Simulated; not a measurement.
# Zr2N: element swaps in one structure, part 2 of 3

The structure type of Zr2N is kept and its elements are changed: Zr → Ru. Wanted are volume, gap and formation energy of each.

DFT r2SCAN, scalar-relativistic, plane waves, PAW. Earlier steps stand in the parts before.

## 4. Coarse relaxation (Ru2N)

File input.yaml:

```yaml
crystal:
  lattice:
    - [4.9040736951, 0.0, 0.0]
    - [0.0, 4.9040736951, 0.0]
    - [0.0, 0.0, 2.9879022058]
  atoms:
    - { symbol: Ru, position: [0.296572082, 0.296572082, 0.0] }
    - { symbol: Ru, position: [0.703427918, 0.703427918, 0.0] }
    - { symbol: Ru, position: [0.796572082, 0.203427918, 0.5] }
    - { symbol: Ru, position: [0.203427918, 0.796572082, 0.5] }
    - { symbol: "N", position: [0.0, 0.0, 0.0] }
    - { symbol: "N", position: [0.5, 0.5, 0.5] }
basis:
  ecutwfc: 500
kpoints:
  mp_grid: { grid: [4, 4, 6] }
hamiltonian:
  xc: r2scan
scf:
  occupations: { method: gaussian, width: 0.1 }
output:
  forces: true
  stress: true
  eigenvalues: true
relax:
  adjacent_minimum: "off"
  f_tol: 0.05
  max_steps: 60
  cell: { stress_tol: 0.5 }
```

Started as:

```
dft run input.yaml --threads 1 --pin off --max-ram 2560MiB --backend cpu --events-out ev --progress --plain --runs-dir out
```

The program printed:

```text
Warning: RAYON_NUM_THREADS=1 ignored (pool sized by the plan → 1); use --threads N
Engine: dft, x86_64-unknown-linux-gnu
Pseudopotentials: kind: paw
Pseudopotential: Ru, paw, valence charge 16, recommended cutoff 500 eV (meta_gga), Ru.paw
Pseudopotential: N, paw, valence charge 5, recommended cutoff 500 eV (meta_gga), N.paw
Functional definition: r2SCAN
  parameter k0 = 0.174
  parameter k1 = 0.065
  parameter a1 = 4.9479
  exchange = r2scan_x(k0 = k0, k1 = k1, a1 = a1)
  correlation = r2scan_c
Crystal: 6 atoms, lattice volume = 71.859 Å³
Basis set: ecut = 500 eV, 1819 PW (Γ), exchange–correlation on 144×144×96 points (64 copies of the dense FFT grid, shifted against one another)
Bands: 45, of which v1, the nominal top of the filled ones, is band 37 counted from 1 (36 counted from 0)
Symmetry: 16 space group operations
Space group: P42/mnm (ITA 136), of the structure as read, at distance tolerance 4.2e-5 Å
k-points: 24 of 96
Non-local potential: Ru, projectors of the file, l = 0: 3, l = 1: 2, l = 2: 2, l = 3: 1
Non-local potential: N, projectors of the file, l = 0: 2, l = 1: 2, l = 2: 1
PAW form: soft (Blöchl's): semilocal exchange-correlation on the pseudo side does not see the compensation charge
PAW frozen core: Ru, regenerated for the run's functional (the file was generated under x = pbe(κ = 0.804, μ = 0.2195149727645171), c = pbe(β = 0.06672455060314922))
PAW frozen core: N, regenerated for the run's functional (the file was generated under x = pbe(κ = 0.804, μ = 0.2195149727645171), c = pbe(β = 0.06672455060314922))
PAW one-centre angular grid: Ru, 590 points (default); XC on 160 Gauss nodes
PAW one-centre angular grid: N, 302 points (default); XC on 160 Gauss nodes
Initial density: superposition of atomic densities (neutral atoms: chi_scale 0, normalization atom), corrected by the library's trained network
Initial wavefunctions: pseudopotential atomic-orbital guess
Functional: x = r2scan, c = r2scan; τ floored in thin density (d = 2e-4 eV/Å³)
SCF iter   1: F=—  HF=-24329.555545 eV  |F-HF|=—  |Δ(HF+E_count)|=         —  Δρ=1.40e-2  dr2=3.36e-2  dr2_τ=1.71e-1  ethr=1.77e-3  ⟨swp⟩=5.5  Hψ=3844  notcnv=0
preconditioner: auto → Kerker (q_TF=auto, 2.742 Å⁻¹)  [metal: Δε(μ)=0.029 eV  Ē_g=7.299 eV  σ=0.100 eV  W_gap=0.16  n_scr=22 (ndim 8)  ℏωp=28.4 eV  f_vac=0.000  D(μ)=5.42/eV (n_scr^D=66)]
SCF iter   2: F=—  HF=-24329.663203 eV  |F-HF|=—  |Δ(HF+E_count)|=   1.08e-1  Δρ=8.54e-3  dr2=1.53e-2  dr2_τ=1.31e-3  ethr=4.54e-5  ⟨swp⟩=2.0  Hψ=1912  notcnv=0  defer=22
SCF iter   3: F=—  HF=-24329.670398 eV  |F-HF|=—  |Δ(HF+E_count)|=   7.19e-3  Δρ=2.95e-3  dr2=3.34e-3  dr2_τ=7.33e-4  ethr=2.06e-5  ⟨swp⟩=2.0  Hψ=1519  notcnv=0  defer=22
SCF iter   4: F=—  HF=-24329.671194 eV  |F-HF|=—  |Δ(HF+E_count)|=   7.95e-4  Δρ=5.19e-4  dr2=1.23e-4  dr2_τ=2.78e-5  ethr=4.52e-6  ⟨swp⟩=2.0  Hψ=1481  notcnv=0  defer=22
SCF iter   5: F=—  HF=-24329.671330 eV  |F-HF|=—  |Δ(HF+E_count)|=   1.36e-4  Δρ=1.75e-4  dr2=1.46e-5  dr2_τ=8.67e-7  ethr=1.67e-7  ⟨swp⟩=2.0  Hψ=1547  notcnv=0  defer=22
SCF iter   6: F=—  HF=-24329.671353 eV  |F-HF|=—  |Δ(HF+E_count)|=   2.27e-5  Δρ=3.06e-5  dr2=6.57e-7  dr2_τ=3.45e-8  ethr=1.98e-8  ⟨swp⟩=2.1  Hψ=1761  notcnv=0  defer=22
SCF iter   7: F=-24329.671353 eV  HF=-24329.671353 eV  |F-HF|=3.89e-8  |Δ(HF+E_count)|=   6.12e-7  Δρ=9.01e-6  dr2=5.53e-8  dr2_τ=2.33e-9  ethr=1.35e-10  ⟨swp⟩=9.9  Hψ=5005  notcnv=0
SCF 1 converged in 7 iterations: F = -24329.671353 eV  dr2 = 5.53e-8
relax step   1: F+E_penalty+E_count = -24329.67135344 eV  Δ(F+E_penalty+E_count) = +0.000e0 eV  max|allowed force component| = 5.065e-1 eV/Å  Δτ_max = 0.0000 Å  P = -9.298 GPa  Ω = 71.859 Å³  (7 SCF iters, dr2 threshold 1.00e-7 eV, accepted)
Crystal: 6 atoms, lattice volume = 68.870 Å³
Basis set: ecut = 500 eV, 1779 PW (Γ), exchange–correlation on 144×144×96 points (64 copies of the dense FFT grid, shifted against one another)
Initial density: handed on by an earlier stage of this run
Initial wavefunctions: those handed on with the density
iter 1 solved again at ethr=9.45e-5 eV; its pass at ethr=3.10e-3 eV (dr2=6.99e-2 eV) is discarded
SCF iter   1: F=—  HF=-24329.435671 eV  |F-HF|=—  |Δ(HF+E_count)|=         —  Δρ=1.10e-2  dr2=6.99e-2  dr2_τ=6.96e-1  ethr=9.45e-5  ⟨swp⟩=1.1  Hψ=5241  notcnv=0
preconditioner: auto → Kerker (q_TF=auto, 2.761 Å⁻¹)  [metal: Δε(μ)=0.034 eV  Ē_g=7.649 eV  σ=0.100 eV  W_gap=0.19  n_scr=22 (ndim 8)  ℏωp=29.0 eV  f_vac=0.000  D(μ)=4.78/eV (n_scr^D=46)]
SCF iter   2: F=—  HF=-24329.843064 eV  |F-HF|=—  |Δ(HF+E_count)|=   4.07e-1  Δρ=4.70e-3  dr2=5.64e-3  dr2_τ=2.44e-3  ethr=9.45e-5  ⟨swp⟩=2.0  Hψ=2158  notcnv=0
SCF iter   3: F=—  HF=-24329.844787 eV  |F-HF|=—  |Δ(HF+E_count)|=   1.72e-3  Δρ=2.43e-3  dr2=1.82e-3  dr2_τ=1.21e-4  ethr=7.63e-6  ⟨swp⟩=1.0  Hψ=1080  notcnv=0
SCF iter   4: F=—  HF=-24329.845577 eV  |F-HF|=—  |Δ(HF+E_count)|=   7.91e-4  Δρ=4.89e-4  dr2=1.43e-4  dr2_τ=7.28e-6  ethr=2.46e-6  ⟨swp⟩=2.4  Hψ=1825  notcnv=0
SCF iter   5: F=—  HF=-24329.845622 eV  |F-HF|=—  |Δ(HF+E_count)|=   4.47e-5  Δρ=1.24e-4  dr2=1.50e-5  dr2_τ=6.66e-7  ethr=1.93e-7  ⟨swp⟩=2.0  Hψ=1566  notcnv=0
SCF iter   6: F=—  HF=-24329.845626 eV  |F-HF|=—  |Δ(HF+E_count)|=   3.45e-6  Δρ=6.01e-5  dr2=2.04e-6  dr2_τ=2.48e-7  ethr=2.03e-8  ⟨swp⟩=2.0  Hψ=1548  notcnv=0
SCF iter   7: F=-24329.845627 eV  HF=-24329.845627 eV  |F-HF|=9.62e-8  |Δ(HF+E_count)|=   1.43e-6  Δρ=2.34e-5  dr2=2.59e-7  dr2_τ=3.98e-8  ethr=8.11e-10  ⟨swp⟩=6.1  Hψ=4714  notcnv=0
SCF 2 converged in 7 iterations: F = -24329.845627 eV  dr2 = 2.59e-7
relax step   2: F+E_penalty+E_count = -24329.84562712 eV  Δ(F+E_penalty+E_count) = -1.743e-1 eV  max|allowed force component| = 6.338e-1 eV/Å  Δτ_max = 0.0311 Å  P = +2.062 GPa  Ω = 68.870 Å³  energy of the carried Pulay correction = +2.450e-3 eV  (7 SCF iters, dr2 threshold 6.00e-7 eV, accepted)
Crystal: 6 atoms, lattice volume = 66.159 Å³
Basis set: ecut = 500 eV, 1675 PW (Γ), exchange–correlation on 144×144×96 points (64 copies of the dense FFT grid, shifted against one another)
iter 1 solved again at ethr=1.34e-4 eV; its pass at ethr=3.10e-3 eV (dr2=9.94e-2 eV) is discarded
SCF iter   1: F=—  HF=-24329.000896 eV  |F-HF|=—  |Δ(HF+E_count)|=         —  Δρ=1.58e-2  dr2=1.01e-1  dr2_τ=2.60e0  ethr=1.34e-4  ⟨swp⟩=1.7  Hψ=5438  notcnv=0
preconditioner: auto → Kerker (q_TF=auto, 2.780 Å⁻¹)  [metal: Δε(μ)=0.050 eV  Ē_g=7.954 eV  σ=0.100 eV  W_gap=0.28  n_scr=22 (ndim 8)  ℏωp=29.6 eV  f_vac=0.000  D(μ)=3.41/eV (n_scr^D=38)]
SCF iter   2: F=—  HF=-24329.959771 eV  |F-HF|=—  |Δ(HF+E_count)|=   9.59e-1  Δρ=7.72e-3  dr2=1.22e-2  dr2_τ=3.15e-3  ethr=1.34e-4  ⟨swp⟩=2.0  Hψ=2160  notcnv=0
SCF iter   3: F=—  HF=-24329.964906 eV  |F-HF|=—  |Δ(HF+E_count)|=   5.14e-3  Δρ=3.46e-3  dr2=2.98e-3  dr2_τ=3.53e-4  ethr=1.65e-5  ⟨swp⟩=2.0  Hψ=1582  notcnv=0
SCF iter   4: F=—  HF=-24329.966603 eV  |F-HF|=—  |Δ(HF+E_count)|=   1.70e-3  Δρ=6.77e-4  dr2=1.93e-4  dr2_τ=9.19e-6  ethr=4.03e-6  ⟨swp⟩=2.3  Hψ=1753  notcnv=0
SCF iter   5: F=—  HF=-24329.966681 eV  |F-HF|=—  |Δ(HF+E_count)|=   7.86e-5  Δρ=1.90e-4  dr2=1.82e-5  dr2_τ=3.12e-6  ethr=2.61e-7  ⟨swp⟩=2.0  Hψ=1590  notcnv=0
SCF iter   6: F=—  HF=-24329.966688 eV  |F-HF|=—  |Δ(HF+E_count)|=   6.88e-6  Δρ=6.26e-5  dr2=2.56e-6  dr2_τ=8.75e-8  ethr=2.46e-8  ⟨swp⟩=2.0  Hψ=1599  notcnv=0
SCF iter   7: F=-24329.966689 eV  HF=-24329.966689 eV  |F-HF|=1.28e-7  |Δ(HF+E_count)|=   8.91e-7  Δρ=2.73e-5  dr2=2.36e-7  dr2_τ=4.68e-8  ethr=8.11e-10  ⟨swp⟩=6.5  Hψ=4647  notcnv=0
the search or the solves at the SCF's close seem to have found levels that the self-consistency loop had missed (the run counts 1). By its estimate they hold under 1e-12 electrons; where the run keeps them, the occupations were computed again with them
SCF 3 converged in 7 iterations: F = -24329.966689 eV  dr2 = 2.36e-7
relax step   3: F+E_penalty+E_count = -24329.96668923 eV  Δ(F+E_penalty+E_count) = -1.211e-1 eV  max|allowed force component| = 1.507e-1 eV/Å  Δτ_max = 0.0658 Å  P = +14.570 GPa  Ω = 66.159 Å³  energy of the carried Pulay correction = +4.764e-3 eV  (7 SCF iters, dr2 threshold 6.00e-7 eV, accepted)
[... 12 lines left out ...]
relax step   4: F+E_penalty+E_count = -24330.05769139 eV  Δ(F+E_penalty+E_count) = -9.100e-2 eV  max|allowed force component| = 2.319e-1 eV/Å  Δτ_max = 0.0098 Å  P = +4.803 GPa  Ω = 67.990 Å³  energy of the carried Pulay correction = +3.192e-3 eV  (7 SCF iters, dr2 threshold 6.00e-7 eV, accepted)
[... 12 lines left out ...]
relax step   5: F+E_penalty+E_count = -24330.09097580 eV  Δ(F+E_penalty+E_count) = -3.328e-2 eV  max|allowed force component| = 1.473e-2 eV/Å  Δτ_max = 0.0247 Å  P = -0.130 GPa  Ω = 68.972 Å³  energy of the carried Pulay correction = +2.364e-3 eV  (7 SCF iters, dr2 threshold 6.00e-7 eV, accepted)
[... 9 lines left out ...]
relax step   6: F+E_penalty+E_count = -24330.09169007 eV  Δ(F+E_penalty+E_count) = -7.143e-4 eV  max|allowed force component| = 7.639e-3 eV/Å  Δτ_max = 0.0028 Å  P = -0.007 GPa  Ω = 68.953 Å³  energy of the carried Pulay correction = +2.381e-3 eV  (5 SCF iters, dr2 threshold 6.00e-7 eV, accepted)
Basis set: ecut = 500 eV, 1743 PW (Γ), exchange–correlation on 160×160×96 points (64 copies of the dense FFT grid, shifted against one another)
Initial wavefunctions: pseudopotential atomic-orbital guess (no wavefunctions were taken with the density)
iter 1 solved again at ethr=1.32e-7 eV; its pass at ethr=3.10e-3 eV (dr2=9.76e-5 eV) is discarded
SCF iter   1: F=—  HF=-24330.089412 eV  |F-HF|=—  |Δ(HF+E_count)|=         —  Δρ=3.39e-4  dr2=5.11e-6  dr2_τ=4.30e-5  ethr=1.32e-7  ⟨swp⟩=3.6  Hψ=6857  notcnv=0
preconditioner: auto → Kerker (q_TF=auto, 2.761 Å⁻¹)  [metal: Δε(μ)=0.039 eV  Ē_g=7.554 eV  σ=0.100 eV  W_gap=0.22  n_scr=22 (ndim 8)  ℏωp=29.0 eV  f_vac=0.000  D(μ)=3.97/eV (n_scr^D=38)]
SCF iter   2: F=—  HF=-24330.089603 eV  |F-HF|=—  |Δ(HF+E_count)|=   1.91e-4  Δρ=1.71e-4  dr2=1.22e-6  dr2_τ=4.90e-6  ethr=6.90e-9  ⟨swp⟩=2.2  Hψ=1670  notcnv=0
SCF iter   3: F=—  HF=-24330.089685 eV  |F-HF|=—  |Δ(HF+E_count)|=   8.24e-5  Δρ=1.54e-5  dr2=4.07e-8  dr2_τ=2.77e-8  ethr=1.64e-9  ⟨swp⟩=2.0  Hψ=1776  notcnv=0
SCF iter   4: F=-24330.089685 eV  HF=-24330.089685 eV  |F-HF|=5.25e-9  |Δ(HF+E_count)|=   2.63e-7  Δρ=2.93e-6  dr2=5.43e-9  dr2_τ=1.10e-9  ethr=8.11e-12  ⟨swp⟩=5.8  Hψ=4405  notcnv=0
SCF 7 converged in 4 iterations: F = -24330.089685 eV  dr2 = 5.43e-9
relax step   7: F+E_penalty+E_count = -24330.08968518 eV  Δ(F+E_penalty+E_count) = +2.005e-3 eV  max|allowed force component| = 7.638e-3 eV/Å  Δτ_max = 0.0000 Å  P = -0.019 GPa  Ω = 68.953 Å³  stress off target by 1.34e-1 GPa  SCF on the basis re-selected at this cell (its energy is not comparable with the rows above)  (4 SCF iters)
basis re-selected at this cell: Δ(F+E_penalty+E_count) = +2.005e-3 eV, ΔP = -0.012 GPa vs the last step (what re-selecting the basis moved, of the pressure what is left beyond the Pulay correction that the steps carried, after the strain that the cell walked since its last selection, with what the two solves' SCF thresholds leave and, on support functions, any second-order correction that the steps lacked; it is no measure of the basis error at this ecutwfc). The dense FFT grid was sized anew with the basis: this SCF ran on 40×40×24 points, the steps before it on 36×36×24, so part of this shift can come from that change (see relax.cell in the input reference). This SCF's stress stands 1.34e-1 GPa from its target on what of the cell is left free (relax.cell.stress_tol is 5.00e-1 GPa) and its largest allowed force component is 7.64e-3 eV/Å (relax.f_tol is 5.00e-2 eV/Å): within both
SCF converged after 4 iterations
Free energy (F): -24330.089685 eV
Harris-Foulkes:  -24330.089685 eV  (|F-HF|=5.25e-9)
Internal energy: -24330.069862 eV  (E = F + TS)
E sigma→0 (E₀):  -24330.079773 eV
Entropy (-TS):   -0.019824 eV (-3.304 meV/atom)
Fermi energy:    20.855706 eV
--- Per-component energies (eV) ---
  E_band       = -360.208770
  E_kinetic    = 2323.136762
  E_local      = -5872.816036  (includes V_loc(G=0)·N_el)
  E_nonlocal   = 1472.280080
  E_hartree    = 1910.674712
  E_xc         = -853.187154
  E_vxc        = -1230.861232  (∫ρ·V_xc dr)
  E_paw        = -14176.563425  (= ΣΔE_a)
  E_vpaw       = -957.034602  (= ΣTr[D̂ρ^β])
  E_aug_tail   = 0.000324  (compensation charges beyond the density's cutoff)
  E_vtau       = 83.734307  (kinetic-family band-sum trace: ∫τ·v_τ [+ j·A + Jᵃ·Aᵃ] dr)
  E_ewald      = -9132.292174
  E_core_change = -1.302952  (= ΣΔE_core)
  E_smearing   = -0.019824  (= −TS)
  E_closure    = -0.000000  (closes the sum)
  Σ components = -24330.089685   (vs F -24330.089685, Δ=0.00e0)
--- Forces (eV/Å), atoms counted from 1 ---
  atom   1  Ru    -0.00763761    -0.00763761    -0.00000000
  atom   2  Ru     0.00763761     0.00763761     0.00000000
  atom   3  Ru    -0.00763761     0.00763761    -0.00000000
  atom   4  Ru     0.00763761    -0.00763761     0.00000000
  atom   5  N     -0.00000000     0.00000000     0.00000000
  atom   6  N     -0.00000000    -0.00000000     0.00000000
  max |Σ_I F_I| component: 1.21e-17 eV/Å
--- Stress (GPa, compression-positive) ---
        0.038877      -0.000000      -0.000000
       -0.000000       0.038877      -0.000000
       -0.000000      -0.000000      -0.134049
  P = ⅓ Tr σ = -0.0188 GPa (-0.188 kbar)
--- Band table (eV; the first three rows and the last of 24) ---
  k-point 0: bands = ["-54.5628", "-54.4950", "-54.4950", "-54.4434", "-24.5142", "-24.1442", "-24.1442", "-23.8691", "-23.6866", "-23.6840", "-23.5595", "-23.5595", "-23.4654", "-23.3541", "-23.3541", "-23.1821", "1.6007", "3.5051", "11.7083", "11.7083", "13.1842", "13.7275", "13.7275", "14.5841", "15.3755", "16.2397", "16.9368", "18.1453", "18.4660", "18.5482", "18.5482", "18.6866", "18.6866", "19.7061", "19.7581", "19.7581", "19.8809", "21.2447", "21.2447", "21.8167", "22.1899", "22.3836", "23.3907", "23.3907", "23.5067"]
  k-point 1: bands = ["-54.5455", "-54.4857", "-54.4857", "-54.4420", "-24.4602", "-24.1186", "-24.1186", "-23.8994", "-23.7706", "-23.6616", "-23.6616", "-23.6438", "-23.5839", "-23.3581", "-23.3581", "-23.2064", "1.8553", "3.4813", "12.1128", "12.1128", "12.6288", "13.7620", "13.7620", "14.8097", "15.1357", "16.5668", "17.1251", "17.2838", "17.2838", "18.1182", "18.6599", "18.7932", "19.2441", "19.2441", "19.5679", "19.5679", "20.2089", "21.4156", "21.7797", "22.3826", "22.3826", "23.2617", "23.2617", "23.8030", "24.1875"]
  k-point 2: bands = ["-54.5050", "-54.4670", "-54.4670", "-54.4451", "-24.3220", "-24.0649", "-24.0649", "-23.9977", "-23.9281", "-23.8618", "-23.8618", "-23.8216", "-23.5330", "-23.3692", "-23.3692", "-23.2799", "2.4445", "3.3500", "11.9317", "12.8252", "12.8252", "13.2798", "13.5484", "13.5484", "16.3820", "16.6975", "16.6975", "16.9712", "17.3169", "17.6706", "18.3024", "19.0908", "19.0908", "20.0454", "20.0454", "20.5153", "20.5429", "20.8777", "21.6067", "22.7121", "23.0099", "23.0099", "23.7327", "23.7327", "26.1737"]
  k-point 23: bands = ["-54.4643", "-54.4643", "-54.4589", "-54.4589", "-24.3116", "-24.3116", "-24.0342", "-24.0342", "-24.0296", "-24.0296", "-23.8025", "-23.8025", "-23.3678", "-23.3678", "-23.3331", "-23.3331", "2.9193", "2.9193", "12.5086", "12.5086", "12.6256", "12.6256", "13.1110", "13.1110", "16.2319", "16.2319", "16.3144", "16.3144", "18.6159", "18.6159", "18.7962", "18.7962", "20.9347", "20.9347", "21.2549", "21.2549", "21.4948", "21.4948", "21.5903", "21.5903", "23.4239", "23.4239", "23.8287", "23.8287", "26.9514"]
--- Relaxed structure (6 steps of the walk, 6 accepted, 1 SCFs on fresh bases) ---
  F+E_penalty+E_count = -24330.08968518 eV   max|allowed force component| = 7.638e-3 eV/Å   (the final SCF, on the basis selected at the relaxed cell)
  cell:  # Å, volume = 68.9528 Å³
    - [4.954330468849537, 1.5050695564870328e-33, -2.413785431383958e-34]
    - [2.186610487726444e-33, 4.954330468849537, 5.1115569842955825e-34]
    - [-6.055602474988923e-34, 3.114315432027319e-34, 2.8091949809769208]
  atoms:
    - { symbol: Ru, position: [0.280843685015345, 0.280843685015345, 8.040340970055115e-35] }
    - { symbol: Ru, position: [0.7191563149846549, 0.7191563149846549, -1.6281826986974183e-35] }
    - { symbol: Ru, position: [0.7808436850153452, 0.219156314984655, 0.5] }
    - { symbol: Ru, position: [0.219156314984655, 0.7808436850153452, 0.5] }
    - { symbol: N, position: [-1.7686555951535686e-19, 3.242535257781537e-19, -9.081138449940985e-35] }
    - { symbol: N, position: [0.5, 0.5, 0.5] }
```

Run time: 2 min. Hardware: 1 thread of Intel Xeon at 2.50GHz (Skylake/Cascade Lake), shared host; peak memory 0.59 GiB.

Step by step:

| step | E - E(step 1) (eV/cell) | largest force component (eV/Å) | pressure (GPa) | volume (Å³) |
| --- | --- | --- | --- | --- |
| 1 | 0.0000 | 0.5065 | -9.30 | 71.86 |
| 2 | -0.1743 | 0.6338 | 2.06 | 68.87 |
| 3 | -0.2953 | 0.1507 | 14.57 | 66.16 |
| 4 | -0.3863 | 0.2319 | 4.80 | 67.99 |
| 5 | -0.4196 | 0.0147 | -0.13 | 68.97 |
| 6 | -0.4203 | 0.0076 | -0.01 | 68.95 |
| 7 | -0.4183 | 0.0076 | -0.02 | 68.95 |

Step 1 is the start. Step 7 repeats the geometry before it on a plane-wave basis chosen anew for that cell, so its energy need not be comparable with the rows above.

|  | before | after | change |
| --- | --- | --- | --- |
| a (Å) | 4.904 | 4.954 | +1.0 % |
| b (Å) | 4.904 | 4.954 | +1.0 % |
| c (Å) | 2.988 | 2.809 | -6.0 % |
| volume (Å³/atom) | 11.98 | 11.49 | -4.0 % |
| shortest distance (Å) | 2.055 | 1.968 | -4.2 % |
| space group (0.01 Å) | P4_2/mnm | P4_2/mnm | same |

Forces and stress were held to the start's 16 operations: a distortion of lower symmetry was not tested.

(Part 2 of 3 ends here.)
